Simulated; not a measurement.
# AlHgF4: a trial structure relaxed

The task: take a trial cell of AlHgF4 to zero force and stress.

Computed with an electronic-structure code (DFT PBE, scalar-relativistic, plane waves, PAW, unless a step's input says otherwise).

### Step 1. Starting point

Symmetry: P4/mmm, No. 123, tetragonal system. The conventional cell has a = 4.289 Å, b = 4.289 Å, c = 6.049 Å, α = 90.00°, β = 90.00°, γ = 90.00°. Al (site symmetry 4/mmm) has 8 F at 2.63 Å as nearest neighbours. Around Hg (site symmetry 4/mmm) lie 8 F at 2.62 Å. Around F (site symmetry 2mm) lie 2 Hg at 2.62 Å and 2 Al at 2.63 Å.

Structure file:

```xyz
6
Lattice="4.2894 0.0000 0.0000 0.0000 4.2894 0.0000 0.0000 0.0000 6.0486" Properties=species:S:1:pos:R:3 pbc="T T T"
Al    0.0000    0.0000    0.0000
Hg    2.1447    2.1447    3.0243
F     2.1447    0.0000    4.5306
F     0.0000    2.1447    1.5180
F     2.1447    0.0000    1.5180
F     0.0000    2.1447    4.5306
```

A structure generator made this guess: species swapped into a database cell of Mg4SiGe (P4/mmm, No. 123), with F on the Mg sites, Hg on the Si sites and Al on the Ge sites. Lengths come from tabulated atomic sizes and are only a guess.

### Step 2. The guess as it stands, on a coarse mesh

The input, input.yaml:

```yaml
crystal:
  lattice:
    - [4.28941092, 0.0, 0.0]
    - [0.0, 4.28941092, 0.0]
    - [0.0, 0.0, 6.0486411]
  atoms:
    - { symbol: Al, position: [0.0, 0.0, 0.0] }
    - { symbol: Hg, position: [0.5, 0.5, 0.5] }
    - { symbol: F, position: [0.5, 0.0, 0.74903566] }
    - { symbol: F, position: [0.0, 0.5, 0.25096434] }
    - { symbol: F, position: [0.5, 0.0, 0.25096434] }
    - { symbol: F, position: [0.0, 0.5, 0.74903566] }
basis:
  ecutwfc: 420
kpoints:
  mp_grid: { grid: [4, 4, 4] }
hamiltonian:
  xc: pbe
scf:
  occupations: { method: gaussian, width: 0.1 }
  lower_state_search: "off"
output:
  forces: true
  stress: true
  eigenvalues: true
```

On the command line:

```bash
dft run input.yaml --threads 1 --pin off --max-ram 2048MiB --backend cpu --events-out ev --progress --plain --runs-dir out
```

What it wrote (excerpt; [...] marks lines left out):

```text
[...]
SCF converged after 6 iterations
Free energy (F): -17582.087853 eV
[...]
E sigma→0 (E₀):  -17582.086020 eV
Entropy (-TS):   -0.003668 eV (-0.611 meV/atom)
Fermi energy:    3.262312 eV
[...]
--- Forces (eV/Å), atoms counted from 1 ---
  atom   1  Al     0.00000000     0.00000000     0.00000000
  atom   2  Hg     0.00000000     0.00000000     0.00000000
  atom   3  F      0.00000000     0.00000000     0.71749292
  atom   4  F      0.00000000     0.00000000    -0.71749292
  atom   5  F      0.00000000     0.00000000    -0.71749292
  atom   6  F      0.00000000     0.00000000     0.71749292
[...]
--- Stress (GPa, compression-positive) ---
      -13.754876       0.000000       0.000000
        0.000000     -13.754876       0.000000
        0.000000       0.000000     -13.743576
  P = ⅓ Tr σ = -13.7511 GPa (-137.511 kbar)
--- Band table (eV; the first three rows and the last of 18) ---
[...]
```

Run time: 2.9 s. Hardware: 1 thread of Arm Neoverse V2, shared host; peak memory 0.36 GiB.

The probe gives pressure -13.8 GPa, largest force 0.72 eV/Å, gap on this mesh none (metal). A guess like this is first relaxed loosely on the coarse mesh.

### Step 3. Rough relaxation on the coarse mesh

input.yaml, as its differences from that of step 2:

```diff
@@ -25 +25,6 @@
   eigenvalues: true
+relax:
+  adjacent_minimum: "off"
+  f_tol: 0.04
+  max_steps: 70
+  cell: { stress_tol: 0.4 }
```

On the command line:

```bash
dft run input.yaml --threads 1 --pin off --max-ram 2048MiB --backend cpu --events-out ev --progress --plain --runs-dir out
```

What it wrote:

```text
Warning: RAYON_NUM_THREADS=1 ignored (pool sized by the plan → 1); use --threads N
Engine: dft, aarch64-unknown-linux-gnu
Pseudopotentials: kind: paw
Pseudopotential: Al, paw, valence charge 3, recommended cutoff 420 eV (normal), Al.paw
Pseudopotential: Hg, paw, valence charge 20, recommended cutoff 420 eV (normal), Hg.paw
Pseudopotential: F, paw, valence charge 7, recommended cutoff 420 eV (normal), F.paw
Functional definition: PBE
  parameter kappa = 0.804
  parameter beta = 0.06672455060314922
  exchange = pbe_x(kappa = kappa, mu = beta*pi^2/3)
  correlation = pbe_c(beta = beta)
Crystal: 6 atoms, lattice volume = 111.289 Å³
Basis set: ecut = 420 eV, 2173 PW (Γ), exchange–correlation on 60×60×90 points (8 copies of the dense FFT grid, shifted against one another)
Bands: 32, of which v1, the nominal top of the filled ones, is band 26 counted from 1 (25 counted from 0)
Symmetry: 16 space group operations
Space group: P4/mmm (ITA 123), of the structure as read, at distance tolerance 4.8e-5 Å
k-points: 18 of 64
Non-local potential: Al, projectors of the file, l = 0: 2, l = 1: 2, l = 2: 1
Non-local potential: Hg, projectors of the file, l = 0: 3, l = 1: 2, l = 2: 2, l = 3: 1
Non-local potential: F, projectors of the file, l = 0: 2, l = 1: 2, l = 2: 1
PAW form: soft (Blöchl's): semilocal exchange-correlation on the pseudo side does not see the compensation charge
PAW one-centre angular grid: Al, 110 points (default); XC on 64 Gauss nodes
PAW one-centre angular grid: Hg, 590 points (default); XC on 64 Gauss nodes
PAW one-centre angular grid: F, 110 points (default); XC on 64 Gauss nodes
Initial density: superposition of atomic densities (neutral atoms: chi_scale 0, normalization atom), corrected by the library's trained network
Initial wavefunctions: pseudopotential atomic-orbital guess
Functional: x = pbe(κ = 0.804, μ = 0.2195149727645171), c = pbe(β = 0.06672455060314922)
SCF iter   1: F=—  HF=-17582.090366 eV  |F-HF|=—  |Δ(HF+E_count)|=         —  Δρ=4.46e-3  dr2=2.00e-2  ethr=1.77e-3  ⟨swp⟩=6.0  Hψ=2309  notcnv=0  defer=10
preconditioner: auto → LDOS  [insulator: Δε(μ)=0.200 eV  Ē_g=12.151 eV  σ=0.100 eV  W_gap=0.81  n_scr=28 (ndim 8)  ℏωp=23.1 eV  f_vac=0.144  D(μ)=0.74/eV (n_scr^D=2)  ε∞_Penn≈4.6  β→1.0]
SCF iter   2: F=—  HF=-17582.093360 eV  |F-HF|=—  |Δ(HF+E_count)|=   2.99e-3  Δρ=5.37e-3  dr2=2.25e-2  ethr=3.93e-5  ⟨swp⟩=2.0  Hψ=1175  notcnv=0  defer=32
SCF iter   3: F=—  HF=-17582.087987 eV  |F-HF|=—  |Δ(HF+E_count)|=   5.37e-3  Δρ=9.76e-4  dr2=6.35e-4  ethr=3.93e-5  ⟨swp⟩=2.1  Hψ=931  notcnv=0  defer=32
SCF iter   4: F=—  HF=-17582.087832 eV  |F-HF|=—  |Δ(HF+E_count)|=   1.55e-4  Δρ=9.84e-5  dr2=8.44e-6  ethr=1.24e-6  ⟨swp⟩=2.7  Hψ=930  notcnv=0  defer=32
SCF iter   5: F=—  HF=-17582.087853 eV  |F-HF|=—  |Δ(HF+E_count)|=   2.14e-5  Δρ=2.83e-5  dr2=9.49e-7  ethr=1.65e-8  ⟨swp⟩=2.0  Hψ=1000  notcnv=0  defer=32
SCF iter   6: F=-17582.087853 eV  HF=-17582.087853 eV  |F-HF|=1.87e-8  |Δ(HF+E_count)|=   1.19e-7  Δρ=5.68e-6  dr2=5.10e-8  ethr=1.96e-10  ⟨swp⟩=7.8  Hψ=2752  notcnv=0
SCF 1 converged in 6 iterations: F = -17582.087853 eV  dr2 = 5.10e-8
relax step   1: F+E_penalty+E_count = -17582.08785327 eV  Δ(F+E_penalty+E_count) = +0.000e0 eV  max|allowed force component| = 7.175e-1 eV/Å  Δτ_max = 0.0000 Å  P = -13.751 GPa  Ω = 111.289 Å³  (6 SCF iters, dr2 threshold 1.00e-7 eV, accepted)
Crystal: 6 atoms, lattice volume = 95.799 Å³
Basis set: ecut = 420 eV, 1875 PW (Γ), exchange–correlation on 60×60×90 points (8 copies of the dense FFT grid, shifted against one another)
Initial density: handed on by an earlier stage of this run
Initial wavefunctions: those handed on with the density
iter 1 solved again at ethr=2.65e-3 eV; its pass at ethr=3.10e-3 eV (dr2=1.35e0 eV) is discarded
SCF iter   1: F=—  HF=-17583.972693 eV  |F-HF|=—  |Δ(HF+E_count)|=         —  Δρ=2.52e-2  dr2=1.34e0  ethr=2.65e-3  ⟨swp⟩=1.3  Hψ=2770  notcnv=0
preconditioner: auto → Resta (q_TF=auto, 2.456 Å⁻¹)  ε∞=4.5  [insulator: Δε(μ)=0.269 eV  Ē_g=13.347 eV  σ=0.100 eV  W_gap=0.75  n_scr=28 (ndim 8)  ℏωp=24.9 eV  f_vac=0.106  D(μ)=0.59/eV (n_scr^D=0)  ε∞_Penn≈4.5]
SCF iter   2: F=—  HF=-17583.666904 eV  |F-HF|=—  |Δ(HF+E_count)|=   3.06e-1  Δρ=9.00e-3  dr2=8.08e-2  ethr=2.62e-3  ⟨swp⟩=3.1  Hψ=954  notcnv=0
preconditioner: auto → LDOS  [insulator: Δε(μ)=0.233 eV  Ē_g=13.242 eV  σ=0.100 eV  W_gap=0.75  n_scr=28 (ndim 8)  ℏωp=24.9 eV  f_vac=0.109  D(μ)=0.65/eV (n_scr^D=2)  ε∞_Penn≈4.5  β→1.0]
SCF iter   3: F=—  HF=-17583.646466 eV  |F-HF|=—  |Δ(HF+E_count)|=   2.04e-2  Δρ=3.84e-3  dr2=8.39e-3  ethr=1.58e-4  ⟨swp⟩=2.2  Hψ=1093  notcnv=0  defer=33
SCF iter   4: F=—  HF=-17583.644795 eV  |F-HF|=—  |Δ(HF+E_count)|=   1.67e-3  Δρ=1.19e-3  dr2=7.35e-4  ethr=1.65e-5  ⟨swp⟩=2.1  Hψ=928  notcnv=0  defer=33
SCF iter   5: F=—  HF=-17583.644708 eV  |F-HF|=—  |Δ(HF+E_count)|=   8.65e-5  Δρ=3.40e-4  dr2=7.26e-5  ethr=1.44e-6  ⟨swp⟩=2.3  Hψ=863  notcnv=0  defer=33
SCF iter   6: F=—  HF=-17583.644522 eV  |F-HF|=—  |Δ(HF+E_count)|=   1.87e-4  Δρ=6.10e-5  dr2=4.06e-6  ethr=1.42e-7  ⟨swp⟩=2.0  Hψ=978  notcnv=0  defer=33
SCF iter   7: F=-17583.644521 eV  HF=-17583.644521 eV  |F-HF|=1.59e-7  |Δ(HF+E_count)|=   4.85e-7  Δρ=1.57e-5  dr2=4.07e-7  ethr=1.18e-9  ⟨swp⟩=8.9  Hψ=2563  notcnv=0
SCF 2 converged in 7 iterations: F = -17583.644521 eV  dr2 = 4.07e-7
relax step   2: F+E_penalty+E_count = -17583.64452117 eV  Δ(F+E_penalty+E_count) = -1.557e0 eV  max|allowed force component| = 8.297e-1 eV/Å  Δτ_max = 0.0941 Å  P = -10.978 GPa  Ω = 95.799 Å³  energy of the carried Pulay correction = +4.859e-2 eV  (7 SCF iters, dr2 threshold 6.00e-7 eV, accepted)
Crystal: 6 atoms, lattice volume = 83.617 Å³
Basis set: ecut = 420 eV, 1659 PW (Γ), exchange–correlation on 60×60×90 points (8 copies of the dense FFT grid, shifted against one another)
iter 1 solved again at ethr=2.95e-3 eV; its pass at ethr=3.10e-3 eV (dr2=1.51e0 eV) is discarded
SCF iter   1: F=—  HF=-17585.280638 eV  |F-HF|=—  |Δ(HF+E_count)|=         —  Δρ=2.90e-2  dr2=1.50e0  ethr=2.95e-3  ⟨swp⟩=1.1  Hψ=2793  notcnv=0
preconditioner: auto → LDOS  [insulator: Δε(μ)=0.155 eV  Ē_g=14.481 eV  σ=0.100 eV  W_gap=0.71  n_scr=20 (ndim 8)  ℏωp=26.6 eV  f_vac=0.086  D(μ)=0.61/eV (n_scr^D=2)  ε∞_Penn≈4.4  β→1.0]
SCF iter   2: F=—  HF=-17585.205860 eV  |F-HF|=—  |Δ(HF+E_count)|=   7.48e-2  Δρ=3.12e-2  dr2=1.48e0  ethr=2.94e-3  ⟨swp⟩=3.4  Hψ=1335  notcnv=0  defer=5
SCF iter   3: F=—  HF=-17584.820410 eV  |F-HF|=—  |Δ(HF+E_count)|=   3.85e-1  Δρ=4.82e-3  dr2=8.76e-3  ethr=2.89e-3  ⟨swp⟩=2.6  Hψ=1047  notcnv=0  defer=35
SCF iter   4: F=—  HF=-17584.818985 eV  |F-HF|=—  |Δ(HF+E_count)|=   1.43e-3  Δρ=1.70e-3  dr2=1.67e-3  ethr=1.72e-5  ⟨swp⟩=2.0  Hψ=960  notcnv=0  defer=35
SCF iter   5: F=—  HF=-17584.818751 eV  |F-HF|=—  |Δ(HF+E_count)|=   2.33e-4  Δρ=2.71e-4  dr2=1.23e-4  ethr=3.28e-6  ⟨swp⟩=2.2  Hψ=816  notcnv=0  defer=35
SCF iter   6: F=—  HF=-17584.818642 eV  |F-HF|=—  |Δ(HF+E_count)|=   1.09e-4  Δρ=5.23e-5  dr2=1.88e-6  ethr=2.41e-7  ⟨swp⟩=2.4  Hψ=874  notcnv=0  defer=35
SCF iter   7: F=-17584.818643 eV  HF=-17584.818643 eV  |F-HF|=2.10e-7  |Δ(HF+E_count)|=   6.41e-7  Δρ=1.58e-5  dr2=3.20e-7  ethr=1.18e-9  ⟨swp⟩=9.6  Hψ=2551  notcnv=0
SCF 3 converged in 7 iterations: F = -17584.818643 eV  dr2 = 3.20e-7
relax step   3: F+E_penalty+E_count = -17584.81864268 eV  Δ(F+E_penalty+E_count) = -1.174e0 eV  max|allowed force component| = 6.683e-1 eV/Å  Δτ_max = 0.1377 Å  P = -5.683 GPa  Ω = 83.617 Å³  energy of the carried Pulay correction = +9.226e-2 eV  (7 SCF iters, dr2 threshold 6.00e-7 eV, accepted)
[... from here on, the SCF cycles and remarks between the steps are left out ...]
relax step   4: F+E_penalty+E_count = -17585.68561046 eV  Δ(F+E_penalty+E_count) = -8.670e-1 eV  max|allowed force component| = 1.971e-1 eV/Å  Δτ_max = 0.1159 Å  P = -0.584 GPa  Ω = 76.753 Å³  energy of the carried Pulay correction = +1.194e-1 eV  (7 SCF iters, dr2 threshold 6.00e-7 eV, accepted)
relax step   5: F+E_penalty+E_count = -17586.34964184 eV  Δ(F+E_penalty+E_count) = -6.640e-1 eV  max|allowed force component| = 2.638e-1 eV/Å  Δτ_max = 0.0535 Å  P = +1.310 GPa  Ω = 73.867 Å³  energy of the carried Pulay correction = +1.314e-1 eV  (7 SCF iters, dr2 threshold 6.00e-7 eV, accepted)
relax step   6: F+E_penalty+E_count = -17586.65621465 eV  Δ(F+E_penalty+E_count) = -3.066e-1 eV  max|allowed force component| = 3.029e-2 eV/Å  Δτ_max = 0.0530 Å  P = +2.519 GPa  Ω = 72.696 Å³  energy of the carried Pulay correction = +1.363e-1 eV  (6 SCF iters, dr2 threshold 6.00e-7 eV, accepted)
relax step   7: F+E_penalty+E_count = -17586.69181090 eV  Δ(F+E_penalty+E_count) = -3.560e-2 eV  max|allowed force component| = 3.568e-2 eV/Å  Δτ_max = 0.0168 Å  P = +0.804 GPa  Ω = 73.862 Å³  energy of the carried Pulay correction = +1.314e-1 eV  (6 SCF iters, dr2 threshold 6.00e-7 eV, accepted)
relax step   8: F+E_penalty+E_count = -17586.69166202 eV  Δ(F+E_penalty+E_count) = +1.489e-4 eV  max|allowed force component| = 1.143e-2 eV/Å  Δτ_max = 0.0068 Å  P = +0.058 GPa  Ω = 74.494 Å³  energy of the carried Pulay correction = +1.287e-1 eV  (5 SCF iters, dr2 threshold 6.00e-7 eV, accepted)
relax step   9: F+E_penalty+E_count = -17586.68463524 eV  Δ(F+E_penalty+E_count) = +7.027e-3 eV  max|allowed force component| = 9.314e-3 eV/Å  Δτ_max = 0.0000 Å  P = -0.267 GPa  Ω = 74.494 Å³  stress off target by 5.94e-1 GPa  SCF on the basis re-selected at this cell (its energy is not comparable with the rows above)  (6 SCF iters)
relax step  10: F+E_penalty+E_count = -17586.68634636 eV  Δ(F+E_penalty+E_count) = -1.711e-3 eV  max|allowed force component| = 2.624e-3 eV/Å  Δτ_max = 0.0013 Å  P = +0.035 GPa  Ω = 74.289 Å³  energy of the carried Pulay correction = +8.573e-4 eV  (4 SCF iters, dr2 threshold 6.00e-7 eV, accepted)
iter 1 solved again at ethr=1.01e-7 eV; its pass at ethr=3.10e-3 eV (dr2=5.13e-5 eV) is discarded
SCF iter   1: F=—  HF=-17586.685894 eV  |F-HF|=—  |Δ(HF+E_count)|=         —  Δρ=9.69e-5  dr2=7.69e-7  ethr=1.01e-7  ⟨swp⟩=3.0  Hψ=3754  notcnv=0
preconditioner: auto → none  [insulator: Δε(μ)=0.284 eV  Ē_g=15.736 eV  σ=0.100 eV  W_gap=0.96  n_scr=16 (ndim 8)  ℏωp=28.3 eV  f_vac=0.061  D(μ)=0.20/eV (n_scr^D=0)  ε∞_Penn≈4.2]
SCF iter   2: F=—  HF=-17586.685659 eV  |F-HF|=—  |Δ(HF+E_count)|=   2.34e-4  Δρ=5.16e-5  dr2=2.28e-7  ethr=1.51e-9  ⟨swp⟩=2.0  Hψ=964  notcnv=0
SCF iter   3: F=—  HF=-17586.685673 eV  |F-HF|=—  |Δ(HF+E_count)|=   1.39e-5  Δρ=2.89e-5  dr2=4.10e-8  ethr=4.47e-10  ⟨swp⟩=2.0  Hψ=932  notcnv=0
SCF iter   4: F=—  HF=-17586.685681 eV  |F-HF|=—  |Δ(HF+E_count)|=   7.48e-6  Δρ=1.03e-5  dr2=9.02e-9  ethr=8.05e-11  ⟨swp⟩=2.1  Hψ=882  notcnv=0
SCF iter   5: F=-17586.685682 eV  HF=-17586.685682 eV  |F-HF|=4.83e-8  |Δ(HF+E_count)|=   1.00e-6  Δρ=2.47e-6  dr2=1.06e-9  ethr=7.53e-12  ⟨swp⟩=4.6  Hψ=1987  notcnv=0
SCF 11 converged in 5 iterations: F = -17586.685682 eV  dr2 = 1.06e-9
relax step  11: F+E_penalty+E_count = -17586.68568177 eV  Δ(F+E_penalty+E_count) = +6.646e-4 eV  max|allowed force component| = 2.629e-3 eV/Å  Δτ_max = 0.0000 Å  P = +0.013 GPa  Ω = 74.289 Å³  stress off target by 3.28e-2 GPa  SCF on the basis re-selected at this cell (its energy is not comparable with the rows above)  (5 SCF iters)
basis re-selected at this cell: Δ(F+E_penalty+E_count) = +6.646e-4 eV, ΔP = -0.023 GPa vs the last step (what re-selecting the basis moved, of the pressure what is left beyond the Pulay correction that the steps carried, after the strain that the cell walked since its last selection, with what the two solves' SCF thresholds leave and, on support functions, any second-order correction that the steps lacked; it is no measure of the basis error at this ecutwfc). This SCF's stress stands 3.28e-2 GPa from its target on what of the cell is left free (relax.cell.stress_tol is 4.00e-1 GPa) and its largest allowed force component is 2.63e-3 eV/Å (relax.f_tol is 4.00e-2 eV/Å): within both
SCF converged after 5 iterations
Free energy (F): -17586.685682 eV
Harris-Foulkes:  -17586.685682 eV  (|F-HF|=4.83e-8)
Internal energy: -17586.684666 eV  (E = F + TS)
E sigma→0 (E₀):  -17586.685174 eV
Entropy (-TS):   -0.001016 eV (-0.169 meV/atom)
Fermi energy:    7.301577 eV
--- Per-component energies (eV) ---
  E_band       = -557.426889
  E_kinetic    = 1457.040467
  E_local      = -5022.303258  (includes V_loc(G=0)·N_el)
  E_nonlocal   = 376.467801
  E_hartree    = 2020.474174
  E_xc         = -578.486051
  E_vxc        = -699.449093  (∫ρ·V_xc dr)
  E_paw        = -11214.362507  (= ΣΔE_a)
  E_vpaw       = -710.138886  (= ΣTr[D̂ρ^β])
  E_aug_tail   = 0.008986  (compensation charges beyond the density's cutoff)
  E_ewald      = -4625.524277
  E_smearing   = -0.001016  (= −TS)
  E_closure    = -0.000000  (closes the sum)
  Σ components = -17586.685682   (vs F -17586.685682, Δ=0.00e0)
--- Forces (eV/Å), atoms counted from 1 ---
  atom   1  Al     0.00000000     0.00000000     0.00000000
  atom   2  Hg    -0.00000000    -0.00000000     0.00000000
  atom   3  F      0.00000000     0.00000000     0.00262875
  atom   4  F      0.00000000     0.00000000    -0.00262875
  atom   5  F      0.00000000     0.00000000    -0.00262875
  atom   6  F      0.00000000     0.00000000     0.00262875
  max |Σ_I F_I| component: 5.20e-18 eV/Å
--- Stress (GPa, compression-positive) ---
        0.002851       0.000000       0.000000
        0.000000       0.002851       0.000000
        0.000000       0.000000       0.032832
  P = ⅓ Tr σ = 0.0128 GPa (0.128 kbar)
--- Band table (eV; the first three rows and the last of 18) ---
  k-point 0: bands = ["-106.1469", "-54.6767", "-54.6767", "-54.5371", "-16.3763", "-15.5030", "-14.6397", "-14.0037", "0.0781", "1.0056", "1.5604", "1.5726", "1.5726", "1.7245", "1.7245", "2.1841", "2.9170", "2.9170", "3.2787", "3.7224", "5.0193", "5.0193", "5.1242", "5.2363", "5.4548", "5.4548", "12.4480", "14.0418", "17.1750", "17.6079", "17.6079", "17.9329"]
  k-point 1: bands = ["-106.1469", "-54.6767", "-54.6767", "-54.5370", "-16.3706", "-15.5105", "-14.6383", "-14.0053", "0.3200", "1.0602", "1.3745", "1.3745", "1.5216", "2.0425", "2.0425", "2.1842", "2.7890", "2.7890", "2.8742", "3.1343", "5.0563", "5.0563", "5.2224", "5.4183", "5.4183", "6.1164", "11.8021", "14.6925", "16.6823", "17.7801", "17.7801", "18.2149"]
  k-point 2: bands = ["-106.1469", "-54.6767", "-54.6767", "-54.5370", "-16.3649", "-15.5181", "-14.6370", "-14.0069", "0.7265", "1.1201", "1.2833", "1.2833", "1.3609", "2.1842", "2.2519", "2.4298", "2.4298", "2.4844", "2.4844", "2.9942", "5.1014", "5.1014", "5.3104", "5.3725", "5.3725", "6.7747", "11.2610", "15.5150", "15.9297", "17.9936", "17.9936", "18.5151"]
  k-point 17: bands = ["-106.1466", "-54.6856", "-54.6856", "-54.5357", "-15.4032", "-15.4032", "-14.7095", "-14.7095", "-0.7562", "0.5098", "1.1004", "1.1004", "1.3346", "1.3637", "1.6462", "2.4817", "3.1178", "3.1178", "3.1718", "4.3551", "4.3551", "4.7535", "5.2282", "5.8231", "6.1119", "9.2542", "12.4869", "12.4869", "15.0816", "16.2365", "16.8006", "18.5759"]
--- Relaxed structure (9 steps of the walk, 9 accepted, 2 SCFs on fresh bases) ---
  F+E_penalty+E_count = -17586.68568177 eV   max|allowed force component| = 2.629e-3 eV/Å   (the final SCF, on the basis selected at the relaxed cell)
  cell:  # Å, volume = 74.2889 Å³
    - [3.3728153567813886, -1.3739694771536686e-33, 0.0]
    - [2.7479389543073372e-33, 3.3728153567813886, 0.0]
    - [0.0, 0.0, 6.530381337134801]
  atoms:
    - { symbol: Al, position: [1.3090465862794649e-33, 1.0944286586196055e-34, -7.647881884199553e-19] }
    - { symbol: Hg, position: [0.5, 0.5, 0.5] }
    - { symbol: F, position: [0.5, 3.1429746093691233e-34, 0.8282451822663274] }
    - { symbol: F, position: [-8.689366000567946e-34, 0.5, 0.17175481773367263] }
    - { symbol: F, position: [0.5, 1.1715999101889368e-34, 0.17175481773367263] }
    - { symbol: F, position: [-7.738756492600277e-34, 0.5, 0.8282451822663274] }
```

Wall time 36 s (1 thread of Arm Neoverse V2, shared host); peak memory 0.38 GiB.

Step by step:

| step | E - E(step 1) (eV/cell) | largest force component (eV/Å) | pressure (GPa) | volume (Å³) |
| --- | --- | --- | --- | --- |
| 1 | 0.0000 | 0.7175 | -13.75 | 111.29 |
| 2 | -1.5567 | 0.8297 | -10.98 | 95.80 |
| 3 | -2.7308 | 0.6683 | -5.68 | 83.62 |
| 4 | -3.5978 | 0.1971 | -0.58 | 76.75 |
| 5 | -4.2618 | 0.2638 | 1.31 | 73.87 |
| 6 | -4.5684 | 0.0303 | 2.52 | 72.70 |
| 7 | -4.6040 | 0.0357 | 0.80 | 73.86 |
| 8 | -4.6038 | 0.0114 | 0.06 | 74.49 |
| 9 | -4.5968 | 0.0093 | -0.27 | 74.49 |
| 10 | -4.5985 | 0.0026 | 0.04 | 74.29 |
| 11 | -4.5978 | 0.0026 | 0.01 | 74.29 |

Step 1 is the start. Steps 9, 11 each repeat the geometry before them on a plane-wave basis chosen anew, so the energy can jump there without any move.

|  | before | after | change |
| --- | --- | --- | --- |
| a (Å) | 4.289 | 3.373 | -21.4 % |
| b (Å) | 4.289 | 3.373 | -21.4 % |
| c (Å) | 6.049 | 6.530 | +8.0 % |
| volume (Å³/atom) | 18.55 | 12.38 | -33.2 % |
| shortest distance (Å) | 2.621 | 2.025 | -22.7 % |
| space group (0.01 Å) | P4/mmm | P4/mmm | same |

Forces and stress were held to the start's 16 operations: a distortion of lower symmetry was not tested.

### Step 4. Another rough relaxation

The end of the coarse run is made exact in the group found at a tolerance of 0.06 Å and reduced to its primitive cell.

The input, input.yaml:

```yaml
crystal:
  lattice:
    - [3.3728153568, 0.0, 0.0]
    - [0.0, 3.3728153568, 0.0]
    - [0.0, 0.0, 6.5303813371]
  atoms:
    - { symbol: Al, position: [0.0, 0.0, 0.0] }
    - { symbol: Hg, position: [0.5, 0.5, 0.5] }
    - { symbol: F, position: [0.5, 0.0, 0.8282451823] }
    - { symbol: F, position: [0.0, 0.5, 0.1717548177] }
    - { symbol: F, position: [0.5, 0.0, 0.1717548177] }
    - { symbol: F, position: [0.0, 0.5, 0.8282451823] }
basis:
  ecutwfc: 420
kpoints:
  mp_grid: { grid: [6, 6, 4] }
hamiltonian:
  xc: pbe
scf:
  occupations: { method: gaussian, width: 0.1 }
  lower_state_search: "off"
output:
  forces: true
  stress: true
  eigenvalues: true
relax:
  adjacent_minimum: "off"
  f_tol: 0.04
  max_steps: 70
  cell: { stress_tol: 0.4 }
```

On the command line:

```bash
dft run input.yaml --threads 1 --pin off --max-ram 2048MiB --backend cpu --events-out ev --progress --plain --runs-dir out
```

What it wrote (excerpt; [...] marks lines left out):

```text
[...]
relax step   2: F+E_penalty+E_count = -17586.65001743 eV  Δ(F+E_penalty+E_count) = -5.857e-10 eV  max|allowed force component| = 1.886e-2 eV/Å  Δτ_max = 0.0000 Å  P = +0.150 GPa  Ω = 74.289 Å³  stress off target by 2.67e-1 GPa  SCF on the basis re-selected at this cell (its energy is not [...]
SCF converged after 5 iterations
Free energy (F): -17586.650017 eV
[...]
E sigma→0 (E₀):  -17586.648793 eV
[...]
  cell:  # Å, volume = 74.2889 Å³
    - [3.3728153568, 0.0, 0.0]
    - [0.0, 3.3728153568, 0.0]
    - [0.0, 0.0, 6.5303813371]
  atoms:
    - { symbol: Al, position: [0.0, 0.0, 0.0] }
    - { symbol: Hg, position: [0.5, 0.5, 0.5] }
    - { symbol: F, position: [0.5, 0.0, 0.8282451822999999] }
    - { symbol: F, position: [0.0, 0.5, 0.1717548177] }
    - { symbol: F, position: [0.5, 0.0, 0.1717548177] }
    - { symbol: F, position: [0.0, 0.5, 0.8282451822999999] }
```

Run time: 7 s. Hardware: 1 thread of Arm Neoverse V2, shared host; peak memory 0.36 GiB.

(Continued in part 2 of 3.)
